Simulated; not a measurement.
# IrRu (P-6m2): further runs, part 2 of 2

The steps go on from the part before.

### 4 Relaxation of cell and atoms, r2SCAN+D3(BJ)

Input file input.yaml:

```yaml
crystal:
  lattice:
    - [2.724911084, 0.0, 0.0]
    - [-1.362455542, 2.3598422218, 0.0]
    - [0.0, 0.0, 4.3306976446]
  atoms:
    - { symbol: Ir, position: [0.0, 0.0, 0.5] }
    - { symbol: Ru, position: [0.6666666667, 0.3333333333, 0.0] }
hamiltonian:
  xc: r2scan
  pseudopotentials: { kind: paw }
  dispersion: d3bj
kpoints:
  mp_grid: { grid: [11, 11, 6] }
scf:
  occupations: { method: fermi_dirac, width: 0.05 }
output:
  forces: true
  stress: true
  eigenvalues: true
  write_density: true
  write_potential: true
  elf: true
  volumetric_format: npy
relax:
  f_tol: 0.01
  max_steps: 40
  cell: { stress_tol: 0.05 }
```

Potentials or basis: built-in PAW.

Run with:

```console
$ dft run input.yaml --threads 2 --pin off --max-ram 5632MiB --backend cpu --events-out ev --progress --plain --runs-dir out
```

Output:

```text
Warning: the engine holds no damping parameters fitted to this dispersion correction and functional, so the run takes those fitted to r2scan beside the three-body term, which d3bj leaves out (hamiltonian.dispersion, under Limitations)
Warning: RAYON_NUM_THREADS=2 ignored (pool sized by the plan → 2); use --threads N
Engine: dft, aarch64-unknown-linux-gnu
Pseudopotentials: kind: paw
Pseudopotential: Ir, paw, valence charge 17, recommended cutoff 500 eV (meta_gga), Ir.paw
Pseudopotential: Ru, paw, valence charge 16, recommended cutoff 500 eV (meta_gga), Ru.paw
Functional definition: r2SCAN
  parameter k0 = 0.174
  parameter k1 = 0.065
  parameter a1 = 4.9479
  exchange = r2scan_x(k0 = k0, k1 = k1, a1 = a1)
  correlation = r2scan_c
Crystal: 2 atoms, lattice volume = 27.848 Å³
Basis set: ecut = 500 eV, 687 PW (Γ), exchange–correlation on 80×80×128 points (64 copies of the dense FFT grid, shifted against one another)
Bands: 21, of which v1, the nominal top of the filled ones, is band 17 counted from 1 (16 counted from 0)
Symmetry: 12 space group operations
Space group: P-6m2 (ITA 187), of the structure as read, at distance tolerance 3.0e-5 Å
k-points: 64 of 726 (time reversal used)
Non-local potential: Ir, projectors of the file, l = 0: 3, l = 1: 2, l = 2: 2, l = 3: 1
Non-local potential: Ru, projectors of the file, l = 0: 3, l = 1: 2, l = 2: 2, l = 3: 1
PAW form: soft (Blöchl's): semilocal exchange-correlation on the pseudo side does not see the compensation charge
PAW frozen core: Ir, regenerated for the run's functional (the file was generated under x = pbe(κ = 0.804, μ = 0.2195149727645171), c = pbe(β = 0.06672455060314922))
PAW frozen core: Ru, regenerated for the run's functional (the file was generated under x = pbe(κ = 0.804, μ = 0.2195149727645171), c = pbe(β = 0.06672455060314922))
PAW one-centre angular grid: Ir, 590 points (default); XC on 160 Gauss nodes
PAW one-centre angular grid: Ru, 590 points (default); XC on 160 Gauss nodes
Initial density: superposition of atomic densities (neutral atoms: chi_scale 0, normalization atom), corrected by the library's trained network
Initial wavefunctions: pseudopotential atomic-orbital guess
Functional: x = r2scan, c = r2scan; τ floored in thin density (d = 2e-4 eV/Å³)
SCF iter   1: F=—  HF=-17840.122184 eV  |F-HF|=—  |Δ(HF+E_count)|=         —  Δρ=1.96e-2  dr2=1.52e-1  dr2_τ=6.01e-2  ethr=1.77e-3  ⟨swp⟩=5.1  Hψ=5410  notcnv=0
preconditioner: auto → none  [metal: Δε(μ)=0.098 eV  Ē_g=8.203 eV  σ=0.050 eV  W_gap=0.39  n_scr=8 (ndim 8)  ℏωp=29.0 eV  f_vac=0.000  D(μ)=1.29/eV (n_scr^D=8)  sad-step TF]
SCF iter   2: F=—  HF=-17840.147205 eV  |F-HF|=—  |Δ(HF+E_count)|=   2.50e-2  Δρ=8.90e-3  dr2=2.81e-2  dr2_τ=1.35e-2  ethr=4.59e-4  ⟨swp⟩=2.0  Hψ=2102  notcnv=0
SCF iter   3: F=—  HF=-17840.148402 eV  |F-HF|=—  |Δ(HF+E_count)|=   1.20e-3  Δρ=4.44e-3  dr2=2.66e-3  dr2_τ=3.02e-4  ethr=8.51e-5  ⟨swp⟩=2.0  Hψ=1971  notcnv=0
SCF iter   4: F=—  HF=-17840.150674 eV  |F-HF|=—  |Δ(HF+E_count)|=   2.27e-3  Δρ=1.39e-3  dr2=1.01e-3  dr2_τ=8.82e-5  ethr=8.07e-6  ⟨swp⟩=2.0  Hψ=2343  notcnv=0
[... 61 lines left out ...]
Internal energy: -17840.147947 eV  (E = F + TS)
E sigma→0 (E₀):  -17840.153351 eV
Entropy (-TS):   -0.010808 eV (-5.404 meV/atom)
Fermi energy:    25.054521 eV
--- Per-component energies (eV) ---
  E_band       = -160.367191
  E_kinetic    = 1138.323022
  E_local      = -2300.455286  (includes V_loc(G=0)·N_el)
  E_nonlocal   = 417.067279
  E_hartree    = 807.212428
  E_xc         = -440.114739
  E_vxc        = -601.078997  (∫ρ·V_xc dr)
  E_paw        = -12728.666833  (= ΣΔE_a)
  E_vpaw       = -468.154967  (= ΣTr[D̂ρ^β])
  E_aug_tail   = 0.000081  (compensation charges beyond the density's cutoff)
  E_vtau       = 39.506946  (kinetic-family band-sum trace: ∫τ·v_τ [+ j·A + Jᵃ·Aᵃ] dr)
  E_ewald      = -4732.239572
  E_disp       = -0.646476  (pairwise vdW)
  E_core_change = -0.627849  (= ΣΔE_core)
  E_smearing   = -0.010808  (= −TS)
  E_closure    = 0.000000  (closes the sum)
  Σ components = -17840.158755   (vs F -17840.158755, Δ=0.00e0)
--- Forces (eV/Å), atoms counted from 1 ---
  atom   1  Ir     0.00000000     0.00000000     0.00000000
  atom   2  Ru     0.00000000     0.00000000    -0.00000000
  max |Σ_I F_I| component: 6.48e-17 eV/Å
--- Stress (GPa, compression-positive) ---
       -0.001583       0.000000      -0.000000
        0.000000      -0.001583      -0.000000
       -0.000000      -0.000000       0.001867
  P = ⅓ Tr σ = -0.0004 GPa (-0.004 kbar)
--- Band table (eV; the first three rows and the last of 64) ---
  k-point 0: bands = ["-70.0197", "-50.4699", "-26.3557", "-25.9412", "-25.9412", "-19.7120", "-19.2215", "-19.2215", "14.4547", "17.5189", "21.2132", "21.2132", "21.7120", "22.5002", "22.5002", "22.7674", "22.7674", "25.2836", "25.7138", "25.7138", "34.4569"]
  k-point 1: bands = ["-70.0197", "-50.4702", "-26.3465", "-25.9410", "-25.9410", "-19.7284", "-19.2218", "-19.2218", "14.7391", "17.6484", "21.0873", "21.0873", "21.5419", "22.2025", "22.2025", "23.2691", "23.2691", "24.2255", "25.7192", "25.7192", "35.9115"]
  k-point 2: bands = ["-70.0196", "-50.4708", "-26.3279", "-25.9406", "-25.9406", "-19.7613", "-19.2225", "-19.2225", "15.4200", "17.9835", "20.9417", "20.9417", "21.1358", "21.8228", "21.8228", "22.3814", "24.1202", "24.1202", "25.5518", "25.5518", "38.8778"]
  k-point 63: bands = ["-69.9633", "-50.3454", "-26.4645", "-26.3355", "-26.2325", "-19.8220", "-19.6766", "-19.6229", "18.8040", "18.8419", "19.7665", "19.9691", "20.8959", "21.6826", "23.0178", "23.3423", "25.6594", "25.8918", "32.2779", "32.4412", "33.6406"]
--- Relaxed structure (4 steps of the walk, 3 accepted, 1 SCFs on fresh bases) ---
  F+E_penalty+E_count = -17840.15875515 eV   max|allowed force component| = 3.238e-17 eV/Å   (the final SCF, on the basis selected at the relaxed cell)
  cell:  # Å, volume = 27.4135 Å³
    - [2.712999033712522, -6.612516250532795e-19, 5.701439940794514e-19]
    - [-1.356499516856261, 2.3495260836376786, -2.850719970397258e-19]
    - [9.061291088504233e-19, -1.8344647380437714e-34, 4.300659338039793]
  atoms:
    - { symbol: Ir, position: [-3.700743415524894e-17, 3.155689414108607e-33, 0.5] }
    - { symbol: Ru, position: [0.6666666666666667, 0.33333333333333337, 1.2037062152420224e-35] }
```

v_z.tsv:

```text
# z_ang	v_es[eV]	v_tot[eV]
# format = dft-planar-average/11
# xc	r2scan
# density_cutoff_ev	2000
# datasets	Ir=:simpson_from_first_knot:soft:shift=0	Ru=:simpson_from_first_knot:soft:shift=0
# lattice	2.712999034	-0.000000000	0.000000000
# lattice	-1.356499517	2.349526084	-0.000000000
# lattice	0.000000000	-0.000000000	4.300659338
# sites	2
# site	77	-0.000000000	0.000000000	2.150329669
# site	44	1.356499517	0.783175361	0.000000000
0.000000	-3.522367e0	-2.146779e1
0.134396	-2.412473e0	-2.022412e1
0.268791	7.281849e-1	-1.658023e1
0.403187	5.371012e0	-1.106551e1
0.537582	1.076125e1	-4.405346e0
0.671978	1.594499e1	2.043472e0
0.806374	1.995490e1	7.089049e0
0.940769	2.216286e1	9.911884e0
1.075165	2.267890e1	1.044934e1
1.209560	2.169194e1	9.064616e0
1.343956	1.907122e1	5.567821e0
1.478352	1.517157e1	5.147440e-1
1.612747	1.076944e1	-5.351932e0
1.747143	6.618002e0	-1.091808e1
1.881538	3.244469e0	-1.527181e1
2.015934	1.032111e0	-1.806154e1
2.150330	2.567630e-1	-1.900396e1
2.284725	1.032111e0	-1.806154e1
2.419121	3.244469e0	-1.527181e1
2.553516	6.618002e0	-1.091808e1
2.687912	1.076944e1	-5.351932e0
2.822308	1.517157e1	5.147440e-1
2.956703	1.907122e1	5.567821e0
3.091099	2.169194e1	9.064616e0
3.225495	2.267890e1	1.044934e1
3.359890	2.216286e1	9.911884e0
3.494286	1.995490e1	7.089049e0
3.628681	1.594499e1	2.043472e0
3.763077	1.076125e1	-4.405346e0
3.897473	5.371012e0	-1.106551e1
4.031868	7.281849e-1	-1.658023e1
4.166264	-2.412473e0	-2.022412e1
```

Wall time 25 s (2 threads of Arm Neoverse V1, shared host); peak memory 0.41 GiB.

Results:

| Property | Result |
| --- | --- |
| Free energy | -17840.1588 eV |
| Relaxed volume | 13.71 Å³/atom |
| Relaxed cell | a = 2.713 Å, b = 2.713 Å, c = 4.301 Å, α = 90.00°, β = 90.00°, γ = 120.00° |
| Space group after relaxing (to 0.05 Å) | P-6m2 (No. 187) |
| Energy gained by relaxing | 4.0 meV/atom |
| Ionic steps | 4 |
| Pressure after relaxing | 0.0 GPa |
| Band gap on the k mesh | none (metal or under the smearing width) |

Step by step:
```csv
step,energy change (eV),largest force (eV/Å),volume (Å³)
1,0.0000,0.0000,27.85
2,-0.0083,0.0000,27.43
3,-0.0083,0.0000,27.41
4,-0.0080,0.0000,27.41
```

Final structure:
```
Ir Ru
1.0
     2.71300    0.00000    0.00000
    -1.35650    2.34953    0.00000
     0.00000    0.00000    4.30066
Ir Ru
1 1
Direct
  0.00000 0.00000 0.50000
  0.66667 0.33333 0.00000
```

Caveat: the plane-wave basis is chosen anew once the cell has moved, so the energies of steps on either side of that aren't comparable; pairwise dispersion overbinds metals, which lowers pressure and volume; the PAW data sets come from PBE, with cores solved anew for the run's functional, which leaves a small shift of forces and pressure; the dispersion damping was fitted for another functional or another form of the correction. Spin-orbit coupling is left out, which matters for the levels of Ir.

### 5 Relaxation of cell and atoms, r2SCAN+D3(BJ)-ATM

Edit input.yaml of step 4 so:

```diff
@@ -11,3 +11,3 @@
   pseudopotentials: { kind: paw }
-  dispersion: d3bj
+  dispersion: d3bjatm
 kpoints:
@@ -20,6 +20,2 @@
   eigenvalues: true
-  write_density: true
-  write_potential: true
-  elf: true
-  volumetric_format: npy
 relax:
```

Run with:

```console
$ dft run input.yaml --threads 2 --pin off --max-ram 5632MiB --backend cpu --events-out ev --progress --plain --runs-dir out
```

It took 24 s on 2 threads of Arm Neoverse V1, shared host; peak memory 0.41 GiB.

It converged, with:

```yaml
Free_energy: -17839.9853 eV
Relaxed_volume: 13.78 Å³/atom
Relaxed_cell: a = 2.718 Å, b = 2.718 Å, c = 4.308 Å, α = 90.00°, β = 90.00°, γ = 120.00°
Space_group_after_relaxing_to_0.05_Å: P-6m2 (No. 187)
Energy_gained_by_relaxing: 1.8 meV/atom
Ionic_steps: 4
Pressure_after_relaxing: 0.0 GPa
Band_gap_on_the_k_mesh: none (metal or under the smearing width)
```

Step by step:
```
step  energy change (eV)  largest force (eV/Å)  volume (Å³)
   1              0.0000                0.0000        27.85
   2             -0.0038                0.0000        27.57
   3             -0.0038                0.0000        27.56
   4             -0.0036                0.0000        27.56
```

Final structure:
```cif
data_structure
_symmetry_space_group_name_H-M 'P 1'
_symmetry_Int_Tables_number 1
_cell_length_a 2.7182
_cell_length_b 2.7182
_cell_length_c 4.3079
_cell_angle_alpha 90.000
_cell_angle_beta 90.000
_cell_angle_gamma 120.000
_cell_volume 27.56
loop_
_atom_site_label
_atom_site_type_symbol
_atom_site_fract_x
_atom_site_fract_y
_atom_site_fract_z
_atom_site_occupancy
Ir1 Ir 0.00000 0.00000 0.50000 1
Ru1 Ru 0.66667 0.33333 0.00000 1
```

Levels at points of the mesh, in eV from the Fermi level:
```csv
k point,band 14,band 15,band 16,band 17,band 18,band 19
"(0.00, 0.00, 0.00)",-2.53,-2.53,-2.27,-2.27,0.24,0.65
"(0.00, 0.00, -0.50)",-3.49,-3.39,-3.39,-0.22,-0.22,0.07
```

Caveat: the plane-wave basis is chosen anew once the cell has moved, so the energies of steps on either side of that aren't comparable; pairwise dispersion overbinds metals, which lowers pressure and volume; the PAW data sets come from PBE, with cores solved anew for the run's functional, which leaves a small shift of forces and pressure. The run has no spin-orbit coupling, so splittings on Ir are missing.

### 6 Relaxation of cell and atoms, r2SCAN+D4

Edit input.yaml of step 5 so:

```diff
@@ -11,3 +11,3 @@
   pseudopotentials: { kind: paw }
-  dispersion: d3bjatm
+  dispersion: d4
 kpoints:
```

Potentials or basis: built-in PAW.

Run with:

```console
$ dft run input.yaml --threads 2 --pin off --max-ram 5632MiB --backend cpu --events-out ev --progress --plain --runs-dir out
```

Output:

```text
Warning: RAYON_NUM_THREADS=2 ignored (pool sized by the plan → 2); use --threads N
[... 10 set-up lines as earlier in the session ...]
Crystal: 2 atoms, lattice volume = 27.848 Å³
[... 107 lines left out ...]
       -0.003825       0.000000       0.000000
        0.000000      -0.003825      -0.000000
        0.000000      -0.000000      -0.001863
  P = ⅓ Tr σ = -0.0032 GPa (-0.032 kbar)
--- Band table (eV; the first three rows and the last of 64) ---
  k-point 0: bands = ["-70.1278", "-50.5803", "-26.4608", "-26.0526", "-26.0526", "-19.8220", "-19.3371", "-19.3371", "14.3720", "17.4352", "21.1154", "21.1154", "21.6180", "22.3966", "22.3966", "22.6555", "22.6555", "25.1741", "25.5905", "25.5905", "34.3028"]
  k-point 1: bands = ["-70.1278", "-50.5806", "-26.4519", "-26.0524", "-26.0524", "-19.8381", "-19.3374", "-19.3374", "14.6559", "17.5636", "20.9894", "20.9894", "21.4484", "22.0986", "22.0986", "23.1569", "23.1569", "24.1168", "25.5961", "25.5961", "35.7578"]
  k-point 2: bands = ["-70.1277", "-50.5812", "-26.4337", "-26.0520", "-26.0520", "-19.8702", "-19.3381", "-19.3381", "15.3363", "17.8945", "20.8439", "20.8439", "21.0422", "21.7199", "21.7199", "22.2778", "24.0047", "24.0047", "25.4298", "25.4298", "38.7379"]
  k-point 63: bands = ["-70.0725", "-50.4581", "-26.5677", "-26.4407", "-26.3399", "-19.9288", "-19.7855", "-19.7341", "18.7178", "18.7544", "19.6763", "19.8776", "20.7979", "21.5809", "22.9118", "23.2334", "25.5342", "25.7663", "32.1257", "32.2902", "33.4824"]
--- Relaxed structure (4 steps of the walk, 3 accepted, 1 SCFs on fresh bases) ---
  F+E_penalty+E_count = -17840.00356135 eV   max|allowed force component| = 9.252e-17 eV/Å   (the final SCF, on the basis selected at the relaxed cell)
  cell:  # Å, volume = 27.5187 Å³
    - [2.717021079682655, -4.379832229461416e-19, 4.523608918194478e-19]
    - [-1.3585105398413275, 2.353009277623003, -2.261804459097244e-19]
    - [7.189365774955766e-19, -9.172323690218858e-34, 4.304383588179851]
  atoms:
    - { symbol: Ir, position: [-3.700743415524894e-17, 2.0675206506228805e-33, 0.5000000000000001] }
    - { symbol: Ru, position: [0.6666666666666667, 0.33333333333333337, 4.81482486096809e-35] }
```

It took 23 s on 2 threads of Arm Neoverse V1, shared host; peak memory 0.41 GiB.

Results:

* Free energy: -17840.0036 eV
* Relaxed volume: 13.76 Å³/atom
* Relaxed cell: a = 2.717 Å, b = 2.717 Å, c = 4.304 Å, α = 90.00°, β = 90.00°, γ = 120.00°
* Space group after relaxing (to 0.05 Å): P-6m2 (No. 187)
* Energy gained by relaxing: 2.4 meV/atom
* Ionic steps: 4
* Pressure after relaxing: 0.0 GPa
* Band gap on the k mesh: none (metal or under the smearing width)

Step by step:
```csv
step,energy change (eV),largest force (eV/Å),volume (Å³)
1,0.0000,0.0000,27.85
2,-0.0050,0.0000,27.53
3,-0.0050,0.0000,27.52
4,-0.0048,0.0000,27.52
```

Final structure:
```
CELL_PARAMETERS angstrom
2.71702 0.00000 0.00000
-1.35851 2.35301 0.00000
0.00000 0.00000 4.30438
ATOMIC_POSITIONS crystal
Ir 0.00000 0.00000 0.50000
Ru 0.66667 0.33333 0.00000
```

Levels at points of the mesh, in eV from the Fermi level:
```tsv
k point	band 12	band 13	band 14	band 15	band 16	band 17	band 18	band 19	band 20	band 21
(0.00, 0.00, 0.00)	-3.82	-3.32	-2.54	-2.54	-2.28	-2.28	0.24	0.66	0.66	9.37
(0.00, 0.00, -0.50)	-4.12	-4.12	-3.50	-3.40	-3.40	-0.22	-0.22	0.07	0.07	14.12
```

Caveat: the plane-wave basis is chosen anew once the cell has moved, so the energies of steps on either side of that aren't comparable; pairwise dispersion overbinds metals, which lowers pressure and volume; the PAW data sets come from PBE, with cores solved anew for the run's functional, which leaves a small shift of forces and pressure.

### 7 Relaxation of cell and atoms, r2SCAN+rVV10

Edit input.yaml of step 6 so:

```diff
@@ -11,3 +11,3 @@
   pseudopotentials: { kind: paw }
-  dispersion: d4
+  dispersion: rvv10
 kpoints:
@@ -20,2 +20,6 @@
   eigenvalues: true
+  write_density: true
+  write_potential: true
+  elf: true
+  volumetric_format: npy
 relax:
```

Run with:

```console
$ dft run input.yaml --threads 2 --pin off --max-ram 5632MiB --backend cpu --events-out ev --progress --plain --runs-dir out
```

It took 30 s on 2 threads of Arm Neoverse V1, shared host; peak memory 0.47 GiB.

Results (log left out):

```
Free energy                            : -17835.1441 eV
Relaxed volume                         : 13.74 Å³/atom
Relaxed cell                           : a = 2.715 Å, b = 2.715 Å, c = 4.304 Å, α = 90.00°, β = 90.00°, γ = 120.00°
Space group after relaxing (to 0.05 Å) : P-6m2 (No. 187)
Energy gained by relaxing              : 3.0 meV/atom
Ionic steps                            : 4
Pressure after relaxing                : 0.0 GPa
Band gap on the k mesh                 : none (metal or under the smearing width)
```

Step by step:
```csv
step,energy change (eV),largest force (eV/Å),volume (Å³)
1,0.0000,0.0000,27.85
2,-0.0063,0.0000,27.49
3,-0.0063,0.0000,27.47
4,-0.0060,0.0000,27.47
```

Final structure:
```cif
data_structure
_symmetry_space_group_name_H-M 'P 1'
_symmetry_Int_Tables_number 1
_cell_length_a 2.7149
_cell_length_b 2.7149
_cell_length_c 4.3038
_cell_angle_alpha 90.000
_cell_angle_beta 90.000
_cell_angle_gamma 120.000
_cell_volume 27.47
loop_
_atom_site_label
_atom_site_type_symbol
_atom_site_fract_x
_atom_site_fract_y
_atom_site_fract_z
_atom_site_occupancy
Ir1 Ir 0.00000 0.00000 0.50000 1
Ru1 Ru 0.66667 0.33333 0.00000 1
```

Levels at points of the mesh, in eV from the Fermi level:
```csv
k point,band 12,band 13,band 14,band 15,band 16,band 17,band 18,band 19,band 20,band 21
"(0.00, 0.00, 0.00)",-3.83,-3.34,-2.55,-2.55,-2.28,-2.28,0.20,0.66,0.66,9.37
"(0.00, 0.00, -0.50)",-4.14,-4.14,-3.52,-3.41,-3.41,-0.22,-0.22,0.07,0.07,14.09
```

Caveat: the plane-wave basis is chosen anew once the cell has moved, so the energies of steps on either side of that aren't comparable; pairwise dispersion overbinds metals, which lowers pressure and volume; the PAW data sets come from PBE, with cores solved anew for the run's functional, which leaves a small shift of forces and pressure. Spin-orbit coupling is left out, which matters for the levels of Ir.

### 8 Summary

| level | cell | target pressure (GPa) | gap on the mesh (eV) | pressure (GPa) | relaxed volume (Å³/atom) |
| --- | --- | --- | --- | --- | --- |
| r2SCAN | relaxed to 30 GPa | 30 | none | 30.0 | - |
| r2SCAN | relaxed | - | none | 0.0 | 13.85 |
| r2SCAN+D3(BJ) | relaxed | - | none | 0.0 | 13.71 |
| r2SCAN+D3(BJ)-ATM | relaxed | - | none | 0.0 | 13.78 |
| r2SCAN+D4 | relaxed | - | none | 0.0 | 13.76 |
| r2SCAN+rVV10 | relaxed | - | none | 0.0 | 13.74 |

Alike in all rows: task relaxation of cell and atoms; potentials or basis built-in PAW; no spin polarisation; k mesh 11 × 11 × 6; cutoff (eV) 500; smearing fermi-dirac 0.05 eV.

Caveats: the plane-wave basis is chosen anew once the cell has moved, so the energies of steps on either side of that aren't comparable; the PAW data sets come from PBE, with cores solved anew for the run's functional, which leaves a small shift of forces and pressure; pairwise dispersion overbinds metals, which lowers pressure and volume (some runs); the dispersion damping was fitted for another functional or another form of the correction (some runs).

Total energies depend on the potentials used, so only differences within one code and one set of settings carry meaning.
